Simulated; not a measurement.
# PbO: lattice vibrations and screening, part 3 of 4

Aim: for PbO, relax the cell, relax to small forces and stress and compute the phonons at Γ and, if it has a gap, its response to an electric field.

DFT PBE, scalar-relativistic, plane waves, PAW. The steps go on from the part before.

## Step 5: Tight relaxation for the response runs

Response functions are second derivatives at a minimum, so forces and stress are first brought close to zero on the mesh and occupations that the response runs use.

Input file input.yaml:

```yaml
crystal:
  lattice:
    - [6.4754108573, 0.0, 0.0]
    - [0.0, 5.8411385881, 0.0]
    - [0.0, 0.0, 4.7880905203]
  atoms:
    - { symbol: Pb, position: [0.2092798186, -0.0221376454, 0.25] }
    - { symbol: Pb, position: [0.7907201814, 1.0221376454, 0.75] }
    - { symbol: Pb, position: [0.2092798186, 0.5221376454, 0.75] }
    - { symbol: Pb, position: [0.7907201814, 0.4778623546, 0.25] }
    - { symbol: O, position: [0.8786129487, 0.0981519314, 0.25] }
    - { symbol: O, position: [0.1213870513, 0.9018480686, 0.75] }
    - { symbol: O, position: [0.8786129487, 0.4018480686, 0.75] }
    - { symbol: O, position: [0.1213870513, 0.5981519314, 0.25] }
basis:
  ecutwfc: 420
kpoints:
  mp_grid: { grid: [2, 2, 4] }
hamiltonian:
  xc: pbe
scf:
  occupations: { method: fixed }
output:
  forces: true
  stress: true
  eigenvalues: true
relax:
  adjacent_minimum: "off"
  f_tol: 0.001
  max_steps: 60
  cell: { stress_tol: 0.01 }
```

Command:

```console
dft run input.yaml --threads 2 --pin off --max-ram 5120MiB --backend cpu --events-out ev --progress --plain --runs-dir out
```

The log of the run:

```text
Warning: RAYON_NUM_THREADS=2 ignored (pool sized by the plan → 2); use --threads N
Engine: dft, x86_64-unknown-linux-gnu
Pseudopotentials: kind: paw
Pseudopotential: Pb, paw, valence charge 14, recommended cutoff 420 eV (normal), Pb.paw
Pseudopotential: O, paw, valence charge 6, recommended cutoff 420 eV (normal), O.paw
Functional definition: PBE
  parameter kappa = 0.804
  parameter beta = 0.06672455060314922
  exchange = pbe_x(kappa = kappa, mu = beta*pi^2/3)
  correlation = pbe_c(beta = beta)
Crystal: 8 atoms, lattice volume = 181.104 Å³
Basis set: ecut = 420 eV, 3559 PW (Γ), exchange–correlation on 90×80×72 points (8 copies of the dense FFT grid, shifted against one another)
Bands: 48, of which v1, the nominal top of the filled ones, is band 40 counted from 1 (39 counted from 0)
Symmetry: 8 space group operations
Space group: Pbcm (ITA 57), of the structure as read, at distance tolerance 5.7e-5 Å
k-points: 12 of 16
Non-local potential: Pb, projectors of the file, l = 0: 2, l = 1: 2, l = 2: 2, l = 3: 2
Non-local potential: O, projectors of the file, l = 0: 2, l = 1: 2, l = 2: 1
PAW form: soft (Blöchl's): semilocal exchange-correlation on the pseudo side does not see the compensation charge
PAW one-centre angular grid: Pb, 590 points (default); XC on 64 Gauss nodes
PAW one-centre angular grid: O, 110 points (default); XC on 64 Gauss nodes
Initial density: superposition of atomic densities (neutral atoms: chi_scale 0, normalization atom), corrected by the library's trained network
Initial wavefunctions: pseudopotential atomic-orbital guess
Functional: x = pbe(κ = 0.804, μ = 0.2195149727645171), c = pbe(β = 0.06672455060314922)
SCF iter   1: F=—  HF=-49894.156873 eV  |F-HF|=—  |Δ(HF+E_count)|=         —  Δρ=1.78e-3  dr2=6.69e-3  ethr=1.77e-3  ⟨swp⟩=4.8  Hψ=2174  notcnv=0  defer=67
preconditioner: auto → Resta (q_TF=auto, 2.381 Å⁻¹)  ε∞=3.7  [insulator: Δε(μ)=2.509 eV  Ē_g=15.045 eV  n_scr=42 (ndim 8)  ℏωp=24.7 eV  f_vac=0.135  ε∞_Penn≈3.7]
SCF iter   2: F=—  HF=-49894.158393 eV  |F-HF|=—  |Δ(HF+E_count)|=   1.52e-3  Δρ=1.01e-3  dr2=1.20e-3  ethr=8.36e-6  ⟨swp⟩=2.8  Hψ=1195  notcnv=0  defer=68
SCF iter   3: F=—  HF=-49894.158853 eV  |F-HF|=—  |Δ(HF+E_count)|=   4.60e-4  Δρ=4.92e-4  dr2=4.43e-4  ethr=1.50e-6  ⟨swp⟩=2.0  Hψ=828  notcnv=0  defer=68
SCF iter   4: F=—  HF=-49894.159027 eV  |F-HF|=—  |Δ(HF+E_count)|=   1.74e-4  Δρ=1.56e-4  dr2=5.22e-5  ethr=5.54e-7  ⟨swp⟩=2.0  Hψ=737  notcnv=0  defer=68
SCF iter   5: F=—  HF=-49894.159105 eV  |F-HF|=—  |Δ(HF+E_count)|=   7.75e-5  Δρ=3.89e-5  dr2=3.06e-6  ethr=6.53e-8  ⟨swp⟩=2.0  Hψ=729  notcnv=0  defer=53
SCF iter   6: F=—  HF=-49894.159109 eV  |F-HF|=—  |Δ(HF+E_count)|=   4.18e-6  Δρ=8.57e-6  dr2=1.87e-7  ethr=3.82e-9  ⟨swp⟩=2.8  Hψ=998  notcnv=0  defer=56
SCF iter   7: F=-49894.159109 eV  HF=-49894.159109 eV  |F-HF|=1.16e-8  |Δ(HF+E_count)|=   2.75e-7  Δρ=2.56e-6  dr2=1.69e-8  ethr=1.25e-10  ⟨swp⟩=13.1  Hψ=3151  notcnv=0
SCF 1 converged in 7 iterations: F = -49894.159109 eV  dr2 = 1.69e-8
relax step   1: F+E_penalty+E_count = -49894.15910940 eV  Δ(F+E_penalty+E_count) = +0.000e0 eV  max|allowed force component| = 7.722e-4 eV/Å  Δτ_max = 0.0000 Å  P = +0.009 GPa  Ω = 181.104 Å³  (7 SCF iters, dr2 threshold 1.00e-7 eV, accepted)
Crystal: 8 atoms, lattice volume = 181.282 Å³
Basis set: ecut = 420 eV, 3567 PW (Γ), exchange–correlation on 90×80×72 points (8 copies of the dense FFT grid, shifted against one another)
Initial density: handed on by an earlier stage of this run
Initial wavefunctions: those handed on with the density
iter 1 solved again at ethr=1.60e-8 eV; its pass at ethr=3.10e-3 eV (dr2=1.28e-5 eV) is discarded
SCF iter   1: F=—  HF=-49894.158779 eV  |F-HF|=—  |Δ(HF+E_count)|=         —  Δρ=8.19e-5  dr2=1.24e-5  ethr=1.60e-8  ⟨swp⟩=3.6  Hψ=2465  notcnv=0  defer=57
preconditioner: auto → Resta (q_TF=auto, 2.381 Å⁻¹)  ε∞=3.7  [insulator: Δε(μ)=2.495 eV  Ē_g=15.036 eV  n_scr=42 (ndim 8)  ℏωp=24.7 eV  f_vac=0.135  ε∞_Penn≈3.7]
SCF iter   2: F=—  HF=-49894.158820 eV  |F-HF|=—  |Δ(HF+E_count)|=   4.06e-5  Δρ=4.13e-5  dr2=2.45e-6  ethr=1.55e-8  ⟨swp⟩=2.6  Hψ=890  notcnv=0  defer=39
SCF iter   3: F=—  HF=-49894.158824 eV  |F-HF|=—  |Δ(HF+E_count)|=   4.43e-6  Δρ=2.15e-5  dr2=6.72e-7  ethr=3.07e-9  ⟨swp⟩=2.2  Hψ=803  notcnv=0  defer=37
SCF iter   4: F=—  HF=-49894.158824 eV  |F-HF|=—  |Δ(HF+E_count)|=   1.01e-8  Δρ=7.43e-6  dr2=1.23e-7  ethr=8.40e-10  ⟨swp⟩=2.0  Hψ=781  notcnv=0  defer=37
SCF iter   5: F=—  HF=-49894.158824 eV  |F-HF|=—  |Δ(HF+E_count)|=   2.92e-8  Δρ=2.01e-6  dr2=1.09e-8  ethr=1.54e-10  ⟨swp⟩=2.0  Hψ=704  notcnv=0  defer=37
SCF iter   6: F=-49894.158824 eV  HF=-49894.158824 eV  |F-HF|=6.11e-10  |Δ(HF+E_count)|=   1.23e-8  Δρ=3.36e-7  dr2=3.25e-10  ethr=1.30e-12  ⟨swp⟩=9.4  Hψ=3396  notcnv=0
SCF 2 converged in 6 iterations: F = -49894.158824 eV  dr2 = 3.25e-10
relax step   2: F+E_penalty+E_count = -49894.15882399 eV  Δ(F+E_penalty+E_count) = +2.854e-4 eV  max|allowed force component| = 6.340e-4 eV/Å  Δτ_max = 0.0011 Å  P = +0.002 GPa  Ω = 181.282 Å³  energy of the carried Pulay correction = -3.041e-4 eV  (6 SCF iters, dr2 threshold 1.04e-9 eV, accepted)
Crystal: 8 atoms, lattice volume = 181.495 Å³
iter 1 solved again at ethr=3.94e-8 eV; its pass at ethr=3.10e-3 eV (dr2=3.15e-5 eV) is discarded
SCF iter   1: F=—  HF=-49894.158427 eV  |F-HF|=—  |Δ(HF+E_count)|=         —  Δρ=1.25e-4  dr2=3.36e-5  ethr=3.94e-8  ⟨swp⟩=3.0  Hψ=2287  notcnv=0  defer=67
preconditioner: auto → Resta (q_TF=auto, 2.380 Å⁻¹)  ε∞=3.7  [insulator: Δε(μ)=2.497 eV  Ē_g=15.036 eV  n_scr=42 (ndim 8)  ℏωp=24.7 eV  f_vac=0.137  ε∞_Penn≈3.7]
SCF iter   2: F=—  HF=-49894.158463 eV  |F-HF|=—  |Δ(HF+E_count)|=   3.64e-5  Δρ=5.93e-5  dr2=5.71e-6  ethr=3.94e-8  ⟨swp⟩=2.5  Hψ=897  notcnv=0  defer=44
SCF iter   3: F=—  HF=-49894.158466 eV  |F-HF|=—  |Δ(HF+E_count)|=   2.40e-6  Δρ=3.58e-5  dr2=1.83e-6  ethr=7.14e-9  ⟨swp⟩=3.0  Hψ=1030  notcnv=0  defer=40
SCF iter   4: F=—  HF=-49894.158466 eV  |F-HF|=—  |Δ(HF+E_count)|=   9.30e-8  Δρ=1.07e-5  dr2=2.56e-7  ethr=2.29e-9  ⟨swp⟩=2.0  Hψ=716  notcnv=0  defer=41
SCF iter   5: F=—  HF=-49894.158466 eV  |F-HF|=—  |Δ(HF+E_count)|=   7.49e-8  Δρ=2.60e-6  dr2=1.77e-8  ethr=3.20e-10  ⟨swp⟩=2.0  Hψ=722  notcnv=0  defer=40
SCF iter   6: F=—  HF=-49894.158466 eV  |F-HF|=—  |Δ(HF+E_count)|=   2.16e-8  Δρ=5.27e-7  dr2=7.81e-10  ethr=2.22e-11  ⟨swp⟩=2.0  Hψ=727  notcnv=0  defer=41
SCF iter   7: F=-49894.158466 eV  HF=-49894.158466 eV  |F-HF|=7.28e-11  |Δ(HF+E_count)|=   1.56e-9  Δρ=1.11e-7  dr2=3.91e-11  ethr=1.00e-12  ⟨swp⟩=11.0  Hψ=3207  notcnv=0
SCF 3 converged in 7 iterations: F = -49894.158466 eV  dr2 = 3.91e-11
relax step   3: F+E_penalty+E_count = -49894.15846585 eV  Δ(F+E_penalty+E_count) = +3.581e-4 eV  max|allowed force component| = 2.414e-3 eV/Å  Δτ_max = 0.0018 Å  P = +0.004 GPa  Ω = 181.495 Å³  energy of the carried Pulay correction = -6.688e-4 eV  (7 SCF iters, dr2 threshold 2.56e-10 eV, accepted)
Crystal: 8 atoms, lattice volume = 181.496 Å³
iter 1 solved again at ethr=3.96e-9 eV; its pass at ethr=3.10e-3 eV (dr2=3.17e-6 eV) is discarded
SCF iter   1: F=—  HF=-49894.158424 eV  |F-HF|=—  |Δ(HF+E_count)|=         —  Δρ=4.93e-5  dr2=3.29e-6  ethr=3.96e-9  ⟨swp⟩=2.1  Hψ=2125  notcnv=0  defer=36
preconditioner: auto → Resta (q_TF=auto, 2.380 Å⁻¹)  ε∞=3.7  [insulator: Δε(μ)=2.496 eV  Ē_g=15.034 eV  n_scr=42 (ndim 8)  ℏωp=24.7 eV  f_vac=0.136  ε∞_Penn≈3.7]
SCF iter   2: F=—  HF=-49894.158467 eV  |F-HF|=—  |Δ(HF+E_count)|=   4.32e-5  Δρ=2.38e-5  dr2=6.58e-7  ethr=3.96e-9  ⟨swp⟩=2.8  Hψ=1017  notcnv=0  defer=36
SCF iter   3: F=—  HF=-49894.158467 eV  |F-HF|=—  |Δ(HF+E_count)|=   1.71e-8  Δρ=1.24e-5  dr2=2.51e-7  ethr=8.22e-10  ⟨swp⟩=3.0  Hψ=1030  notcnv=0  defer=36
SCF iter   4: F=—  HF=-49894.158467 eV  |F-HF|=—  |Δ(HF+E_count)|=   3.11e-8  Δρ=3.95e-6  dr2=2.92e-8  ethr=3.14e-10  ⟨swp⟩=2.0  Hψ=718  notcnv=0  defer=36
SCF iter   5: F=—  HF=-49894.158467 eV  |F-HF|=—  |Δ(HF+E_count)|=   1.02e-9  Δρ=8.22e-7  dr2=1.30e-9  ethr=3.65e-11  ⟨swp⟩=2.0  Hψ=721  notcnv=0  defer=36
SCF iter   6: F=-49894.158467 eV  HF=-49894.158467 eV  |F-HF|=5.82e-11  |Δ(HF+E_count)|=  9.90e-10  Δρ=1.58e-7  dr2=4.87e-11  ethr=1.00e-12  ⟨swp⟩=9.9  Hψ=3173  notcnv=0
SCF 4 converged in 6 iterations: F = -49894.158467 eV  dr2 = 4.87e-11
relax step   4: F+E_penalty+E_count = -49894.15846696 eV  Δ(F+E_penalty+E_count) = -1.115e-6 eV  max|allowed force component| = 8.993e-4 eV/Å  Δτ_max = 0.0005 Å  P = -0.002 GPa  Ω = 181.496 Å³  energy of the carried Pulay correction = -6.694e-4 eV  (6 SCF iters, dr2 threshold 3.64e-10 eV, accepted)
Initial wavefunctions: pseudopotential atomic-orbital guess (no wavefunctions were taken with the density)
iter 1 solved again at ethr=6.11e-8 eV; its pass at ethr=3.10e-3 eV (dr2=4.89e-5 eV) is discarded
SCF iter   1: F=—  HF=-49894.159137 eV  |F-HF|=—  |Δ(HF+E_count)|=         —  Δρ=2.96e-5  dr2=9.24e-8  ethr=6.11e-8  ⟨swp⟩=3.8  Hψ=3702  notcnv=0  defer=67
preconditioner: auto → Resta (q_TF=auto, 2.380 Å⁻¹)  ε∞=3.7  [insulator: Δε(μ)=2.496 eV  Ē_g=15.037 eV  n_scr=42 (ndim 8)  ℏωp=24.7 eV  f_vac=0.136  ε∞_Penn≈3.7]
SCF iter   2: F=—  HF=-49894.159213 eV  |F-HF|=—  |Δ(HF+E_count)|=   7.55e-5  Δρ=1.48e-5  dr2=3.54e-8  ethr=1.15e-10  ⟨swp⟩=2.6  Hψ=1049  notcnv=0  defer=65
SCF iter   3: F=—  HF=-49894.159221 eV  |F-HF|=—  |Δ(HF+E_count)|=   8.65e-6  Δρ=6.54e-6  dr2=7.05e-9  ethr=4.42e-11  ⟨swp⟩=2.0  Hψ=719  notcnv=0  defer=65
SCF iter   4: F=—  HF=-49894.159223 eV  |F-HF|=—  |Δ(HF+E_count)|=   1.85e-6  Δρ=3.05e-7  dr2=3.70e-11  ethr=8.82e-12  ⟨swp⟩=2.0  Hψ=1019  notcnv=0  defer=65
SCF iter   5: F=—  HF=-49894.159223 eV  |F-HF|=—  |Δ(HF+E_count)|=  7.64e-10  Δρ=8.60e-8  dr2=5.07e-12  ethr=1.00e-12  ⟨swp⟩=14.2  Hψ=3754  notcnv=0
SCF iter   6: F=-49894.159223 eV  HF=-49894.159223 eV  |F-HF|=2.18e-11  |Δ(HF+E_count)|=  4.37e-11  Δρ=9.26e-9  dr2=2.22e-13  ethr=1.00e-12  ⟨swp⟩=5.0  Hψ=2254  notcnv=0
SCF 5 converged in 6 iterations: F = -49894.159223 eV  dr2 = 2.22e-13
relax step   5: F+E_penalty+E_count = -49894.15922306 eV  Δ(F+E_penalty+E_count) = -7.561e-4 eV  max|allowed force component| = 8.895e-4 eV/Å  Δτ_max = 0.0000 Å  P = +0.005 GPa  Ω = 181.496 Å³  stress off target by 6.40e-3 GPa  SCF on the basis re-selected at this cell (its energy is not comparable with the rows above)  (6 SCF iters)
basis re-selected at this cell: Δ(F+E_penalty+E_count) = -7.561e-4 eV, ΔP = +0.007 GPa vs the last step (what re-selecting the basis moved, of the pressure what is left beyond the Pulay correction that the steps carried, after the strain that the cell walked since its last selection, with what the two solves' SCF thresholds leave and, on support functions, any second-order correction that the steps lacked; it is no measure of the basis error at this ecutwfc). This SCF's stress stands 6.40e-3 GPa from its target on what of the cell is left free (relax.cell.stress_tol is 1.00e-2 GPa) and its largest allowed force component is 8.90e-4 eV/Å (relax.f_tol is 1.00e-3 eV/Å): within both
SCF converged after 6 iterations
Free energy (F): -49894.159223 eV
Harris-Foulkes:  -49894.159223 eV  (|F-HF|=2.18e-11)
Internal energy: -49894.159223 eV  (E = F + TS)
E sigma→0 (E₀):  -49894.159223 eV
Fermi energy:    6.332693 eV
--- Per-component energies (eV) ---
  E_band       = -332.813445
  E_kinetic    = 1848.576270
  E_local      = -7424.865175  (includes V_loc(G=0)·N_el)
  E_nonlocal   = 1595.286480
  E_hartree    = 3016.145005
  E_xc         = -1176.310784
  E_vxc        = -903.568705  (∫ρ·V_xc dr)
  E_paw        = -42254.153087  (= ΣΔE_a)
  E_vpaw       = -1480.541919  (= ΣTr[D̂ρ^β])
  E_aug_tail   = 0.009614  (compensation charges beyond the density's cutoff)
  E_ewald      = -5498.847547
  E_smearing   = -0.000000  (= −TS)
  E_closure    = -0.000000  (closes the sum)
  Σ components = -49894.159223   (vs F -49894.159223, Δ=0.00e0)
--- Forces (eV/Å), atoms counted from 1 ---
  atom   1  Pb    -0.00088955     0.00058335     0.00000000
  atom   2  Pb     0.00088955    -0.00058335    -0.00000000
  atom   3  Pb    -0.00088955    -0.00058335     0.00000000
  atom   4  Pb     0.00088955     0.00058335    -0.00000000
  atom   5  O     -0.00031178     0.00004533     0.00000000
  atom   6  O      0.00031178    -0.00004533    -0.00000000
  atom   7  O     -0.00031178    -0.00004533     0.00000000
  atom   8  O      0.00031178     0.00004533    -0.00000000
  max |Σ_I F_I| component: 2.17e-19 eV/Å
--- Stress (GPa, compression-positive) ---
        0.006405      -0.000000      -0.000000
       -0.000000       0.005039       0.000000
       -0.000000       0.000000       0.003406
  P = ⅓ Tr σ = 0.0049 GPa (0.049 kbar)
--- Band table (eV; the first three rows and the last of 12) ---
  k-point 0: bands = ["-11.0296", "-11.0113", "-10.9236", "-10.8225", "-9.1768", "-9.1443", "-9.1351", "-9.1164", "-9.0835", "-9.0706", "-9.0602", "-9.0317", "-8.9983", "-8.9909", "-8.9587", "-8.9501", "-8.9465", "-8.9376", "-8.9274", "-8.9138", "-8.8971", "-7.9365", "-7.9349", "-7.7972", "-0.6117", "-0.1774", "0.5986", "0.6826", "2.1534", "2.6396", "2.8361", "3.6710", "3.9086", "4.5665", "4.5909", "4.7178", "5.1365", "5.2688", "6.1731", "6.3327", "9.4872", "9.5788", "11.0692", "11.3508", "11.6628", "11.9684", "12.7478", "13.1553"]
  k-point 1: bands = ["-10.9578", "-10.9011", "-10.8791", "-10.7763", "-9.1474", "-9.1385", "-9.1318", "-9.0955", "-9.0670", "-9.0655", "-9.0624", "-9.0277", "-9.0019", "-8.9994", "-8.9763", "-8.9630", "-8.9494", "-8.9418", "-8.9417", "-8.9348", "-8.8635", "-8.0767", "-7.9836", "-7.9820", "-0.8995", "-0.6777", "0.0843", "0.3140", "2.8491", "2.9099", "3.4279", "4.3407", "4.3435", "4.3730", "4.6968", "4.7914", "5.1742", "5.8097", "5.8178", "6.2939", "9.6570", "10.0380", "10.7166", "11.2307", "11.3067", "11.5596", "12.1114", "12.4076"]
  k-point 2: bands = ["-10.8579", "-10.8579", "-10.7548", "-10.7548", "-9.1304", "-9.1304", "-9.0831", "-9.0831", "-9.0513", "-9.0513", "-9.0393", "-9.0393", "-9.0097", "-9.0097", "-8.9997", "-8.9997", "-8.9607", "-8.9607", "-8.9469", "-8.9469", "-8.5987", "-8.5987", "-8.0346", "-8.0346", "-1.1095", "-1.1095", "-0.0908", "-0.0908", "3.4989", "3.4989", "3.6014", "3.6014", "4.7821", "4.7821", "5.2050", "5.2050", "5.5448", "5.5448", "6.0615", "6.0615", "10.2558", "10.2558", "10.6982", "10.6982", "11.0112", "11.0112", "11.2906", "11.2906"]
  k-point 11: bands = ["-10.7913", "-10.7913", "-10.7913", "-10.7913", "-9.1109", "-9.1109", "-9.1109", "-9.1109", "-9.0633", "-9.0633", "-9.0633", "-9.0633", "-8.9701", "-8.9701", "-8.9701", "-8.9701", "-8.9422", "-8.9422", "-8.9422", "-8.9422", "-8.3804", "-8.3804", "-8.3804", "-8.3804", "-0.7554", "-0.7554", "-0.7554", "-0.7554", "4.2591", "4.2591", "4.2591", "4.2591", "4.8769", "4.8769", "4.8769", "4.8769", "5.7846", "5.7846", "5.7846", "5.7846", "8.8286", "8.8286", "8.8286", "8.8286", "12.7169", "12.7169", "12.7169", "12.7169"]
--- Relaxed structure (4 steps of the walk, 4 accepted, 1 SCFs on fresh bases) ---
  F+E_penalty+E_count = -49894.15922306 eV   max|allowed force component| = 8.895e-4 eV/Å   (the final SCF, on the basis selected at the relaxed cell)
  cell:  # Å, volume = 181.4957 Å³
    - [6.488467489577979, 0.0, 0.0]
    - [0.0, 5.842686694803017, 0.0]
    - [0.0, 0.0, 4.7875322149639565]
  atoms:
    - { symbol: Pb, position: [0.20887656708064842, -0.02221527763753396, 0.25] }
    - { symbol: Pb, position: [0.7911234329193515, 1.022215277637534, 0.75] }
    - { symbol: Pb, position: [0.20887656708064842, 0.5222152776375338, 0.75] }
    - { symbol: Pb, position: [0.7911234329193515, 0.4777847223624661, 0.25] }
    - { symbol: O, position: [0.8789303010195993, 0.09820073981909183, 0.25] }
    - { symbol: O, position: [0.1210696989804005, 0.9017992601809083, 0.75] }
    - { symbol: O, position: [0.8789303010195993, 0.40179926018090817, 0.75] }
    - { symbol: O, position: [0.1210696989804005, 0.5982007398190918, 0.25] }
```

Wall time 12 s (2 threads of Intel Xeon 6975P-C (Granite Rapids), shared host); peak memory 0.53 GiB.

Step by step:

```csv
step,energy from step 1 (eV/cell),largest force component (eV/Å),pressure (GPa),volume (Å³)
1,0.0000,0.0008,0.01,181.10
2,0.0003,0.0006,0.00,181.28
3,0.0006,0.0024,0.00,181.50
4,0.0006,0.0009,0.00,181.50
5,-0.0001,0.0009,0.00,181.50
```

Step 1 is the start. Step 5 repeats the geometry before it on a plane-wave basis chosen anew for that cell, so its energy need not be comparable with the rows above.

|  | before | after | change |
| --- | --- | --- | --- |
| a (Å) | 6.475 | 6.488 | +0.2 % |
| b (Å) | 5.841 | 5.843 | 0.0 % |
| c (Å) | 4.788 | 4.788 | 0.0 % |
| volume (Å³/atom) | 22.64 | 22.69 | +0.2 % |
| shortest distance (Å) | 2.254 | 2.253 | 0.0 % |
| space group (0.01 Å) | Pbcm | Pbcm | same |

Forces and stress were held to the start's 8 operations: a distortion of lower symmetry was not tested.

(Part 3 of 4 ends here.)
